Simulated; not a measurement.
# H₅N₂O₂Ta: one molecule under many settings, part 2 of 2

Gaussian basis; the settings change from run to run. Earlier steps stand in the parts before.

### Step 7. BHLYP/def2-TZVPD

Set apart from the defaults: D3(BJ) with three-body dispersion.

Input file in.yaml:

```yaml
crystal:
  periodic: [false, false, false]
  atoms:
    - {symbol: N, position_ang: [-1.652592, 0.710014, -0.002039]}
    - {symbol: Ta, position_ang: [0.006643, -0.362187, -0.224121]}
    - {symbol: N, position_ang: [1.275460, -0.113300, 1.285898]}
    - {symbol: O, position_ang: [-0.472003, -2.014779, -0.192341]}
    - {symbol: O, position_ang: [0.870333, 0.148596, -1.861254]}
    - {symbol: H, position_ang: [-2.564740, 0.310417, 0.157460]}
    - {symbol: H, position_ang: [-1.710023, 1.717528, 0.007930]}
    - {symbol: H, position_ang: [1.510086, -0.835370, 1.949748]}
    - {symbol: H, position_ang: [1.746586, 0.745592, 1.528435]}
    - {symbol: H, position_ang: [1.073450, -0.357611, -2.646817]}
basis:
  gaussian: {orbitals: def2-TZVPD}
hamiltonian: {xc: {name: BHLYP}, dispersion: d3bjatm}
output: {forces: true}
```

Launch:

```sh
$ dft run in.yaml --threads 4 --pin off --events-out ev --progress --plain --max-ram 10444MiB
```

The program printed:

```text
Functional definition: BHLYP
  name "BHLYP"
  cite "Becke, J. Chem. Phys. 98, 1372 (1993) doi:10.1063/1.464304"
  cite "Becke, Phys. Rev. A 38, 3098 (1988) doi:10.1103/PhysRevA.38.3098"
  cite "Lee, Yang & Parr, Phys. Rev. B 37, 785 (1988) doi:10.1103/PhysRevB.37.785"
  parameter a = 0.5
  exchange = (1 - a)*b88_x + a*exact_x
  correlation = lyp_c
1528 factors; their error is unknown
mean field evaluation 1: about -8689.4431 eV, gradient 1.1e2 eV
mean field evaluation 2: about -8636.1872 eV, gradient 2.0e2 eV
mean field evaluation 4: about -8708.4302 eV, gradient 1.3e1 eV
mean field evaluation 8: about -8708.7133 eV, gradient 3.0e-1 eV
mean field evaluation 16: about -8708.7862 eV, gradient 1.5e-4 eV
mean field -8708.78617849 eV, -320.0419890323 hartree, gradient 4.5e-5 eV, S^2 0.000000; 0 other end points of the search recorded, 0 dependent functions left out
the calculation of the forces begins
reference -8708.78639553 eV, -320.0419970082 hartree; 24, 24 occupied and 218, 218 virtual orbitals, 1528 factors
Total energy: -8709.09433308 eV, -320.0533135047 hartree
Atom 0 at    -1.652592     0.710014    -0.002039 Å, force    -0.288119     0.212869     0.055363 eV/Å
Atom 1 at     0.006643    -0.362187    -0.224121 Å, force    -0.110145    -0.404378    -0.008257 eV/Å
Atom 2 at     1.275460    -0.113300     1.285898 Å, force     0.220487     0.069825     0.278979 eV/Å
Atom 3 at    -0.472003    -2.014779    -0.192341 Å, force     0.110307     0.369527    -0.014592 eV/Å
Atom 4 at     0.870333     0.148596    -1.861254 Å, force     0.055239    -0.270016    -0.298207 eV/Å
Atom 5 at    -2.564740     0.310417     0.157460 Å, force     0.303116     0.149496    -0.055424 eV/Å
Atom 6 at    -1.710023     1.717528     0.007930 Å, force    -0.001919    -0.339616    -0.001710 eV/Å
Atom 7 at     1.510086    -0.835370     1.949748 Å, force    -0.068888     0.254141    -0.219003 eV/Å
Atom 8 at     1.746586     0.745592     1.528435 Å, force    -0.147741    -0.298584    -0.065858 eV/Å
Atom 9 at     1.073450    -0.357611    -2.646817 Å, force    -0.072335     0.256736     0.328708 eV/Å
Dipole moment:     0.130098     0.589568     0.081054 e Å
```

Wall time 9 s (4 threads of Arm Neoverse N1, shared host); peak memory 0.73 GiB.

Largest force 0.423 eV/Å, dipole 2.93 D.

### Step 8. B3LYP5/def2-mTZVP

Options: coordinates scaled by 1.05, high accuracy.

Input file in.yaml:

```yaml
crystal:
  periodic: [false, false, false]
  atoms:
    - {symbol: N, position_ang: [-1.735222, 0.745515, -0.002141]}
    - {symbol: Ta, position_ang: [0.006975, -0.380297, -0.235328]}
    - {symbol: N, position_ang: [1.339233, -0.118965, 1.350193]}
    - {symbol: O, position_ang: [-0.495603, -2.115518, -0.201958]}
    - {symbol: O, position_ang: [0.913849, 0.156026, -1.954317]}
    - {symbol: H, position_ang: [-2.692976, 0.325938, 0.165333]}
    - {symbol: H, position_ang: [-1.795524, 1.803405, 0.008326]}
    - {symbol: H, position_ang: [1.585590, -0.877138, 2.047236]}
    - {symbol: H, position_ang: [1.833916, 0.782872, 1.604857]}
    - {symbol: H, position_ang: [1.127122, -0.375492, -2.779158]}
basis:
  gaussian: {orbitals: def2-mTZVP}
hamiltonian: {xc: {name: B3LYP5}}
accuracy: high
```

The command is unchanged.

The program printed:

```text
Functional definition: B3LYP5
  name "B3LYP5"
  cite "Stephens, Devlin, Chabalowski & Frisch, J. Phys. Chem. 98, 11623 (1994) doi:10.1021/j100096a001"
  cite "Becke, Phys. Rev. A 38, 3098 (1988) doi:10.1103/PhysRevA.38.3098"
  cite "Lee, Yang & Parr, Phys. Rev. B 37, 785 (1988) doi:10.1103/PhysRevB.37.785"
  cite "Vosko, Wilk & Nusair, Can. J. Phys. 58, 1200 (1980) doi:10.1139/p80-159"
  parameter a0 = 0.2
  parameter ax = 0.72
  parameter ac = 0.81
  exchange = (1 - a0 - ax)*slater_x + ax*b88_x + a0*exact_x
  correlation = (1 - ac)*vwn5_c + ac*lyp_c
2774 factors; integrals over basis functions are off by at most 1.0e-7 eV
mean field evaluation 1: about -8679.9658 eV, gradient 1.3e2 eV
mean field evaluation 2: about -8432.1676 eV, gradient 3.4e2 eV
mean field evaluation 4: about -8704.0503 eV, gradient 5.9e1 eV
mean field evaluation 8: about -8710.1002 eV, gradient 1.3e0 eV
mean field evaluation 16: about -8710.2306 eV, gradient 7.0e-4 eV
mean field -8710.23062192 eV, -320.0950713493 hartree, gradient 7.7e-8 eV, S^2 0.000000; 0 other end points of the search recorded, 0 dependent functions left out
reference -8710.23066980 eV, -320.0950731086 hartree; 24, 24 occupied and 113, 113 virtual orbitals, 2774 factors
Total energy: -8710.23066980 eV, -320.0950731086 hartree
```

It took 9 s on 4 threads of Arm Neoverse N1, shared host; peak memory 0.64 GiB.

### Step 9. B2GP-PLYP/def2-TZVP

Input file in.yaml:

```yaml
crystal:
  periodic: [false, false, false]
  atoms:
    - {symbol: N, position_ang: [-1.652592, 0.710014, -0.002039]}
    - {symbol: Ta, position_ang: [0.006643, -0.362187, -0.224121]}
    - {symbol: N, position_ang: [1.275460, -0.113300, 1.285898]}
    - {symbol: O, position_ang: [-0.472003, -2.014779, -0.192341]}
    - {symbol: O, position_ang: [0.870333, 0.148596, -1.861254]}
    - {symbol: H, position_ang: [-2.564740, 0.310417, 0.157460]}
    - {symbol: H, position_ang: [-1.710023, 1.717528, 0.007930]}
    - {symbol: H, position_ang: [1.510086, -0.835370, 1.949748]}
    - {symbol: H, position_ang: [1.746586, 0.745592, 1.528435]}
    - {symbol: H, position_ang: [1.073450, -0.357611, -2.646817]}
basis:
  gaussian: {orbitals: def2-TZVP}
hamiltonian: {xc: {name: B2GP-PLYP}}
output: {forces: true}
```

The command is unchanged.

The program printed:

```text
Functional definition: B2GP-PLYP
  name "B2GP-PLYP"
  cite "Karton, Tarnopolsky, Lamère, Schatz & Martin, J. Phys. Chem. A 112, 12868 (2008) doi:10.1021/jp801805p"
  cite "Becke, Phys. Rev. A 38, 3098 (1988) doi:10.1103/PhysRevA.38.3098"
  cite "Lee, Yang & Parr, Phys. Rev. B 37, 785 (1988) doi:10.1103/PhysRevB.37.785"
  parameter a = 0.65
  parameter c = 0.36
  exchange = (1 - a)*b88_x + a*exact_x
  correlation = (1 - c)*lyp_c + c*(mp2_os + mp2_ss)
1419 factors; integrals over basis functions are off by at most 1.4e-3 eV
mean field evaluation 1: about -8675.2028 eV, gradient 9.6e1 eV
mean field evaluation 2: about -8675.3330 eV, gradient 9.6e1 eV
mean field evaluation 4: about -8689.3386 eV, gradient 3.1e1 eV
mean field evaluation 8: about -8691.1798 eV, gradient 3.9e-1 eV
mean field evaluation 16: about -8691.2139 eV, gradient 1.7e-4 eV
mean field -8691.21392450 eV, -319.3962206089 hartree, gradient 4.8e-6 eV, S^2 0.000000; 0 other end points of the search recorded, 0 dependent functions left out
4 core orbitals not correlated: weight in the atoms' cores, before any rotation towards them, 1.000 or more for the frozen orbitals, at most 0.000 for the correlated occupied ones
reference -8691.21404933 eV, -319.3962251963 hartree; 20, 20 occupied and 170, 170 virtual orbitals, 1419 factors
second order -40.13022768 eV of doubles, -0.00000000 eV of singles
the calculation of the forces begins
Total energy: -8705.66093129 eV, -319.9271383161 hartree
Atom 0 at    -1.652592     0.710014    -0.002039 Å, force    -0.274616     0.102973     0.030722 eV/Å
Atom 1 at     0.006643    -0.362187    -0.224121 Å, force     0.201514     0.729788     0.008221 eV/Å
Atom 2 at     1.275460    -0.113300     1.285898 Å, force     0.181243    -0.025233     0.231137 eV/Å
Atom 3 at    -0.472003    -2.014779    -0.192341 Å, force    -0.249485    -0.852346     0.022308 eV/Å
Atom 4 at     0.870333     0.148596    -1.861254 Å, force     0.103399     0.026038    -0.218376 eV/Å
Atom 5 at    -2.564740     0.310417     0.157460 Å, force     0.009128     0.034908    -0.001966 eV/Å
Atom 6 at    -1.710023     1.717528     0.007930 Å, force    -0.006135    -0.027927    -0.001060 eV/Å
Atom 7 at     1.510086    -0.835370     1.949748 Å, force     0.011590     0.034254    -0.000855 eV/Å
Atom 8 at     1.746586     0.745592     1.528435 Å, force    -0.008055    -0.027359    -0.001888 eV/Å
Atom 9 at     1.073450    -0.357611    -2.646817 Å, force     0.031417     0.004902    -0.068244 eV/Å
Dipole moment:     0.105701     0.496129     0.076784 e Å
```

Run time: 19 s. Hardware: 4 threads of Arm Neoverse N1, shared host; peak memory 0.65 GiB.

Largest force 0.888 eV/Å, dipole 2.46 D.

### Step 10. The runs in one table

```tsv
level	charge	multiplicity	geometry	functions	energy (eV)	time
r2SCAN50/def2-TZVP	0	1	shaken	194	-8702.048	57 s
SPW92/def2-SVP	0	1	relaxed	113	-8650.421	1.4 s
B3LYP5/def2-SVP	0	3	scaled	113	-8697.722	56 s
B3LYP5/ANO-RCC-VTZP	0	3	shaken, point charge	294	-431787.600	64 s
wB97X/def2-TZVPP	-1	2	relaxed	250	-8713.314	64 s
BHLYP/def2-TZVPD	0	1	relaxed	242	-8709.094	9 s
B3LYP5/def2-mTZVP	0	1	scaled	137	-8710.231	9 s
B2GP-PLYP/def2-TZVP	0	1	relaxed	194	-8705.661	19 s
```

### Step 11. Summary of results

What follows sums up all 2 parts.

| quantity | value |
| --- | --- |
| runs | 8 |
| quickest | SPW92/def2-SVP, 1.4 s |
| slowest | B3LYP5/ANO-RCC-VTZP, 64 s |
| spread of total energies, same state and geometry | 58.7 eV |
| dipole, same state and geometry | 2.46 to 2.93 D |

In words: B3LYP5/ANO-RCC-VTZP took 47 times as long as SPW92/def2-SVP. The jobs differ in tasks and options as well as level. Total energies at one charge and spin differ by 59 eV between levels, so only differences within one level mean anything. At the PBE0-D4/def2-TZVP geometry and in the same state, runs without warnings or point charges leave forces up to 1.05 eV/Å (SPW92/def2-SVP), against 20.4 eV/Å where the atoms were moved. At that geometry and state the dipole changes by 19 % between the lowest and highest value.
